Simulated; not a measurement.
# MnSe (Fm-3m): the volume at zero pressure, part 3 of 3

Where does the pressure of MnSe (Fm-3m) vanish?

DFT PBE+U (U_eff = 3.9 eV on Mn 3d), scalar-relativistic, plane waves, PAW. The steps go on from the part before.

### Step 5. Volume adjusted, run 4

The COD entry's cell or inner coordinates are ideal or old and differ from later refinements, so a difference from it is no clean test against experiment.

The input, input.yaml:

```yaml
crystal:
  lattice:
    - [0.0, 2.7809858754, 2.7809858754]
    - [2.7809858754, 0.0, 2.7809858754]
    - [2.7809858754, 2.7809858754, 0.0]
  atoms:
    - { symbol: Mn, position: [0.0, 0.0, 0.0], spin: 5.04 }
    - { symbol: Se, position: [0.5, 0.5, 0.5] }
basis:
  ecutwfc: 420
  ecutrho_ratio: 4
kpoints:
  mp_grid: { grid: [10, 10, 10] }
hamiltonian:
  xc: pbe
  hubbard:
    sites:
      - { species: Mn, l: d, u_eff: 3.9, starting_ns: start.occupation_matrices }
    ns_hold: { iters: 6 }
scf:
  occupations: { method: gaussian, width: 0.05 }
  lower_state_search: "off"
output:
  forces: true
  stress: true
  eigenvalues: true
  populations: true
  hubbard: { sites: [{ species: Mn, l: d }] }
magnetization:
  spin_polarized: true
```

The open shells start from the occupation matrices of the run at the neighbouring geometry (file start.occupation_matrices).

Started as:

```
dft run input.yaml --threads 4 --pin off --max-ram 10240MiB --backend cpu --events-out ev --progress --plain --runs-dir out
```

The log of the run:

```text
Warning: RAYON_NUM_THREADS=4 ignored (pool sized by the plan → 4); use --threads N
Mn: projections on atomic orbitals take those of the free atom [Ne] 3s2 3p6 3d5 4s2, of charge +0.00 (hamiltonian.pseudopotentials.projection_atoms); the dataset's partial waves leave at most 9.0e-7 of an orbital's norm unspanned inside its sphere
Se: projections on atomic orbitals take those of the free atom [Ar] 3d10 4s2 4p4, of charge +0.00 (hamiltonian.pseudopotentials.projection_atoms); the dataset's partial waves leave at most 2.3e-6 of an orbital's norm unspanned inside its sphere
hamiltonian.hubbard.sites[].starting_ns: atoms 0 take their starting occupation matrices from start.occupation_matrices, whose run converged (SHA-256 )
Engine: dft, x86_64-unknown-linux-gnu
Pseudopotentials: kind: paw
Pseudopotential: Mn, paw, valence charge 15, recommended cutoff 420 eV (normal), Mn.paw
Pseudopotential: Se, paw, valence charge 16, recommended cutoff 420 eV (normal), Se.paw
Functional definition: PBE
  parameter kappa = 0.804
  parameter beta = 0.06672455060314922
  exchange = pbe_x(kappa = kappa, mu = beta*pi^2/3)
  correlation = pbe_c(beta = beta)
Crystal: 2 atoms, lattice volume = 43.016 Å³
Basis set: ecut = 420 eV, 869 PW (Γ), exchange–correlation on 54×54×54 points (8 copies of the dense FFT grid, shifted against one another)
Bands: 23, of which v1, the nominal top of the filled ones, is band 16 counted from 1 (15 counted from 0)
Symmetry: 48 space group operations
Space group: Fm-3m (ITA 225), of the structure as read, at distance tolerance 3.5e-5 Å
Magnetic group: BNS 225.116 (UNI 1618), of the structure as read, at distance tolerance 3.5e-5 Å
k-points: 47 of 1000
Non-local potential: Mn, projectors of the file, l = 0: 3, l = 1: 2, l = 2: 3, l = 3: 1
Non-local potential: Se, projectors of the file, l = 0: 2, l = 1: 2, l = 2: 3, l = 3: 1
PAW form: soft (Blöchl's): semilocal exchange-correlation on the pseudo side does not see the compensation charge
PAW one-centre angular grid: Mn, 590 points (default); XC on 64 Gauss nodes
PAW one-centre angular grid: Se, 590 points (default); XC on 64 Gauss nodes
Initial density: superposition of atomic densities (chi_scale 0.1, normalization cell, long waves kept (reshape's long-wave potential 0.00 eV rms))
Starting moments: Σ|m| = 5.04 μB on 1 of 2 sites
Initial wavefunctions: pseudopotential atomic-orbital guess
Functional: x = pbe(κ = 0.804, μ = 0.2195149727645171), c = pbe(β = 0.06672455060314922)
SCF iter   1: F=—  HF=-9369.265359 eV  |F-HF|=—  |Δ(HF+E_count)|=         —  Δρ=1.19e-1 (↑5.06e-2 ↓1.19e-1)  dr2=1.27e1  dr2_m=5.35e-1  M=4.386 μB ∫|m|=4.391 μB  β_m=0.30  ethr=3.10e-3  ⟨swp⟩=5.2  Hψ=8943  notcnv=0
preconditioner: auto → Kerker (q_TF=auto, 2.583 Å⁻¹)  [metal: Δε(μ)=0.005 eV  Ē_g=11.116 eV  σ=0.050 eV  W_gap=0.06  n_scr=14 (ndim 8)  ℏωp=20.4 eV  f_vac=0.000  D(μ)=3.81/eV (n_scr^D=58)]
spin=Collinear: Kerker preconditioning applied to the charge; magnetization (m = ρ↑ − ρ↓) channel mixes plain (no charge-response kernel on spin).
SCF iter   2: F=—  HF=-9367.798275 eV  |F-HF|=—  |Δ(HF+E_count)|=    1.47e0  Δρ=2.15e-2 (↑2.15e-2 ↓2.10e-2)  dr2=5.96e-1  dr2_m=5.15e-2  M=5.000 μB ∫|m|=5.005 μB  β_m=1.00  ethr=3.10e-3  ⟨swp⟩=3.0  Hψ=5316  notcnv=0  defer=163
preconditioner: auto → none  [insulator: Δε(μ)=0.191 eV  Ē_g=10.997 eV  σ=0.050 eV  W_gap=0.99  n_scr=14 (ndim 8)  ℏωp=20.4 eV  f_vac=0.000  D(μ)=0.00/eV (n_scr^D=0)  ε∞_Penn≈4.4]
SCF iter   3: F=—  HF=-9367.876371 eV  |F-HF|=—  |Δ(HF+E_count)|=   7.81e-2  Δρ=1.22e-2 (↑1.22e-2 ↓8.64e-3)  dr2=1.55e-1  dr2_m=5.08e-3  M=5.000 μB ∫|m|=5.005 μB  β_m=1.00  ethr=1.92e-3  ⟨swp⟩=2.1  Hψ=3238  notcnv=0  defer=158
SCF iter   4: F=—  HF=-9367.854860 eV  |F-HF|=—  |Δ(HF+E_count)|=   2.15e-2  Δρ=4.07e-3 (↑3.77e-3 ↓4.07e-3)  dr2=1.83e-2  dr2_m=1.01e-3  M=5.000 μB ∫|m|=5.003 μB  β_m=0.30  ethr=5.00e-4  ⟨swp⟩=3.4  Hψ=4416  notcnv=0  defer=158
Mixer restart at iter 4: flushing history
spin-set hold released at iteration 4 (site moments contracting): the magnetisation degrees of freedom join the quasi-Newton model from the next iteration; the mixer history was flushed
SCF iter   5: F=—  HF=-9367.866585 eV  |F-HF|=—  |Δ(HF+E_count)|=   1.17e-2  Δρ=1.70e-3 (↑1.43e-3 ↓1.70e-3)  dr2=1.31e-3  dr2_m=4.29e-4  M=5.000 μB ∫|m|=5.003 μB  β_m=0.54  ethr=5.90e-5  ⟨swp⟩=2.3  Hψ=3200  notcnv=0  defer=158
SCF iter   6: F=—  HF=-9367.883925 eV  |F-HF|=—  |Δ(HF+E_count)|=   1.73e-2  Δρ=3.24e-3 (↑3.24e-3 ↓1.75e-3)  dr2=8.28e-3  dr2_m=4.62e-4  M=5.000 μB ∫|m|=5.003 μB  β_m=0.47  ethr=4.22e-6  ⟨swp⟩=2.1  Hψ=4011  notcnv=0  defer=158
SCF iter   7: F=—  HF=-9367.882137 eV  |F-HF|=—  |Δ(HF+E_count)|=   1.79e-3  Δρ=3.59e-4 (↑3.59e-4 ↓1.56e-4)  dr2=1.63e-5  dr2_m=2.45e-5  M=5.000 μB ∫|m|=5.003 μB  β_m=0.47  ethr=4.22e-6  ⟨swp⟩=2.0  Hψ=4031  notcnv=0  defer=158
Mixer restart at iter 7: flushing history
SCF iter   8: F=—  HF=-9367.882207 eV  |F-HF|=—  |Δ(HF+E_count)|=         —  Δρ=1.67e-4 (↑1.67e-4 ↓1.05e-4)  dr2=7.10e-6  dr2_m=5.76e-6  M=5.000 μB ∫|m|=5.003 μB  β_m=0.47  ethr=5.25e-8  ⟨swp⟩=2.0  Hψ=3052  notcnv=0  defer=158
SCF iter   9: F=—  HF=-9367.882224 eV  |F-HF|=—  |Δ(HF+E_count)|=   1.64e-5  Δρ=6.91e-5 (↑6.91e-5 ↓6.32e-5)  dr2=2.38e-7  dr2_m=1.63e-6  M=5.000 μB ∫|m|=5.003 μB  β_m=0.66  ethr=2.29e-8  ⟨swp⟩=2.3  Hψ=2945  notcnv=0  defer=158
SCF iter  10: F=—  HF=-9367.882233 eV  |F-HF|=—  |Δ(HF+E_count)|=   9.77e-6  Δρ=6.24e-5 (↑6.24e-5 ↓5.54e-5)  dr2=4.30e-6  dr2_m=3.20e-7  M=5.000 μB ∫|m|=5.003 μB  β_m=0.55  ethr=3.23e-10  ⟨swp⟩=9.6  Hψ=11163  notcnv=0
iter 11 did not close the SCF: its close was put off for a magnetic moment that had not settled (scf_convergence_deferred on its scf_iter line)
SCF iter  11: F=-9367.882233 eV  HF=-9367.882233 eV  |F-HF|=4.12e-8  |Δ(HF+E_count)|=   7.00e-7  Δρ=1.60e-5 (↑1.60e-5 ↓1.18e-5)  dr2=1.03e-8  dr2_m=7.30e-8  M=5.000 μB ∫|m|=5.003 μB  β_m=0.76  ethr=3.23e-10  ⟨swp⟩=4.2  Hψ=9573  notcnv=0
SCF iter  12: F=-9367.882233 eV  HF=-9367.882233 eV  |F-HF|=1.82e-12  |Δ(HF+E_count)|=   6.22e-8  Δρ=2.21e-6 (↑2.21e-6 ↓1.96e-6)  dr2=1.28e-9  dr2_m=1.29e-9  M=5.000 μB ∫|m|=5.003 μB  ethr=3.32e-11  ⟨swp⟩=2.1  Hψ=6276  notcnv=0
SCF 1 converged in 12 iterations: F = -9367.882233 eV  dr2 = 1.28e-9
SCF converged after 12 iterations
Magnetization: 5.0000 μB (18.0000 up, 13.0000 down)
Absolute magnetization: 5.0001 μB (∫|ρ↑−ρ↓|, with the PAW one-centre terms)
Spin contamination: 0.0155 ħ² per cell (⟨S²⟩ above its minimum at these occupations)
Per-site moments (μB) at R_I (Å): [(4.610794135999599, 1.1471566736025), (0.06770880393384487, 1.1471566736025)]
Free energy (F): -9367.882233 eV
Harris-Foulkes:  -9367.882233 eV  (|F-HF|=1.82e-12)
Internal energy: -9367.882231 eV  (E = F + TS)
E sigma→0 (E₀):  -9367.882232 eV
Entropy (-TS):   -0.000002 eV (-0.001 meV/atom)
Fermi energy:    10.046116 eV
--- Per-component energies (eV) ---
  E_band       = -686.661615
  E_kinetic    = 415.071561
  E_local      = -4531.285870  (includes V_loc(G=0)·N_el)
  E_nonlocal   = -342.786897
  E_hartree    = 2055.249636
  E_xc         = -214.478099
  E_vxc        = -239.080473  (∫ρ·V_xc dr)
  E_hubbard    = 0.481759  (on-site DFT+U / exact-exchange correction)
  E_vhub       = -9.243284  (the Hubbard potential's part of the band-sum identity)
  E_paw        = -3218.305670  (= ΣΔE_a)
  E_vpaw       = -89.833028  (= ΣTr[D̂ρ^β])
  E_aug_tail   = -0.000654  (compensation charges beyond the density's cutoff)
  E_ewald      = -3531.827997
  E_smearing   = -0.000002  (= −TS)
  E_closure    = -0.000000  (closes the sum)
  Σ components = -9367.882233   (vs F -9367.882233, Δ=0.00e0)
--- Specified on-site occupations, and those of the state reported ---
  electrons in the specified blocks: 5.2457 specified, 5.2343 found
  site 0 (l=d) ↓: largest change of an orbital's occupation 0.0046; electrons 0.2635 specified, 0.2504 found; spectral distance 0.0069
  site 0 (l=d) ↑: largest change of an orbital's occupation 0.0006; electrons 4.9822 specified, 4.9839 found; spectral distance 0.0009
--- Forces (eV/Å), atoms counted from 1 ---
  atom   1  Mn    -0.00000000     0.00000000    -0.00000000
  atom   2  Se    -0.00000000     0.00000000    -0.00000000
  max |Σ_I F_I| component: 3.52e-30 eV/Å
--- Stress (GPa, compression-positive) ---
       -0.023428      -0.000000       0.000000
       -0.000000      -0.023428      -0.000000
        0.000000       0.000000      -0.023428
  P = ⅓ Tr σ = -0.0234 GPa (-0.234 kbar)
--- Band table (eV; the first three rows and the last of 94) ---
  k-point 0 ↑: bands = ["-72.5949", "-41.3288", "-41.3288", "-41.3288", "-37.2122", "-37.2122", "-37.2068", "-37.2068", "-37.2068", "-3.7579", "4.2748", "4.2748", "4.2748", "4.3595", "4.3595", "8.9381", "8.9381", "8.9381", "10.7745", "18.2476", "18.2476", "18.2476", "19.6447"]
  k-point 1 ↑: bands = ["-72.5949", "-41.3291", "-41.3289", "-41.3289", "-37.2122", "-37.2122", "-37.2068", "-37.2068", "-37.2068", "-3.6757", "4.2433", "4.2689", "4.2689", "4.3322", "4.3322", "8.0736", "9.0287", "9.0287", "11.6375", "17.3424", "18.1010", "18.1010", "19.2421"]
  k-point 2 ↑: bands = ["-72.5949", "-41.3299", "-41.3291", "-41.3291", "-37.2120", "-37.2120", "-37.2067", "-37.2067", "-37.2067", "-3.4457", "4.1168", "4.1362", "4.1362", "4.3882", "4.3882", "6.8625", "9.2652", "9.2652", "12.7081", "16.5536", "17.0888", "17.0888", "19.4617"]
  k-point 46 ↓: bands = ["-67.6047", "-37.1978", "-37.1969", "-37.1924", "-37.1922", "-37.1920", "-36.4316", "-36.4309", "-36.4290", "-2.3370", "5.8369", "6.4657", "6.7572", "12.0728", "12.3024", "12.6008", "12.7960", "13.0257", "14.7351", "17.3000", "17.6446", "18.4157", "22.8745"]
Occupation matrices written to <dir>
--- Löwdin populations: 2 sites ---
  site symbol       q [e]    m [muB]
     0     Mn     13.8336     4.8218
     1     Se     17.0268     0.1313
  spilling = 0.004503 (of n_electrons = 31.000000)
--- Occupation matrices: 1 shell (run DFT+U table (all-electron-ortho-atomic); ε = 2.60e-4) ---
  Mn0 d_3D: site group Oh (m-3m)
  Mn0 d_3D up     Tr n = 4.9839  λ = 0.994 0.994 0.999 0.999 0.999  [2× z2 0.50 (Eg 1.00) Eg(1.00) | 3× xz 0.33 (T2g 1.00) T2g(1.00)]
  Mn0 d_3D dn     Tr n = 0.2504  λ = 0.020 0.020 0.020 0.095 0.095  [3× xz 0.33 (T2g 1.00) T2g(1.00) | 2× z2 0.50 (Eg 1.00) Eg(1.00)]
  specified occupation → Mn0 d_3D up: matrix, ‖Δ‖_F = 0.0009, Tr Δ = -0.0017, displaced = 0.0008, d_λ = 0.0009; orbital distance = 0.0000
  specified occupation → Mn0 d_3D dn: matrix, ‖Δ‖_F = 0.0069, Tr Δ = +0.0132, displaced = 0.0066, d_λ = 0.0069; orbital distance = 0.0000
  Tr n, λ and their labels are of the run-group-symmetrised matrices; stabiliser: 48 of 96 elements of G0×{1,Θ} (closed), max defect 2.3e-15 at τ = 5.5e-5
```

Wall time 9.6 s (4 threads of Intel Xeon at 2.50GHz (Skylake/Cascade Lake), shared host); peak memory 0.44 GiB.

Result: volume 21.508 Å³/atom, pressure -0.02 GPa, gap on the mesh 0.22 eV, moments in the atoms' spheres Mn 4.61; Se 0.07 μB.

### Step 6. The runs together

```tsv
run	functional	volume (Å³/atom)	pressure (GPa)	energy from the first of its functional (meV/atom)	k mesh
1	PBE	20.124	5.13	0.0	5×5×5
2	PBE	20.124	4.97	-11.3	10×10×10
3	PBE	20.790	2.35	-26.3	10×10×10
4	PBE	21.508	-0.02	-31.4	10×10×10
```

### Step 7. Summary of results

What follows sums up all 3 parts. Changes of volume or cell count from the first structure of part 1.

```
              quantity                                                                      value
                volume                                                             21.508 Å³/atom
              pressure                                                                  -0.02 GPa
     conventional cell  a = 5.562 Å, b = 5.562 Å, c = 5.562 Å, α = 90.00°, β = 90.00°, γ = 90.00°
       gap on the mesh                                                                    0.22 eV
moments in the spheres                                                        Mn 4.61; Se 0.07 μB
```

**Reading.** The volume went from 20.12 to 21.51 Å³/atom (+6.9 %), where 0.02 GPa is left. Only the order of the starting moments is followed; others weren't tried in this session. Open d and f shells can converge to several self-consistent states; these numbers belong to the ones reached here.
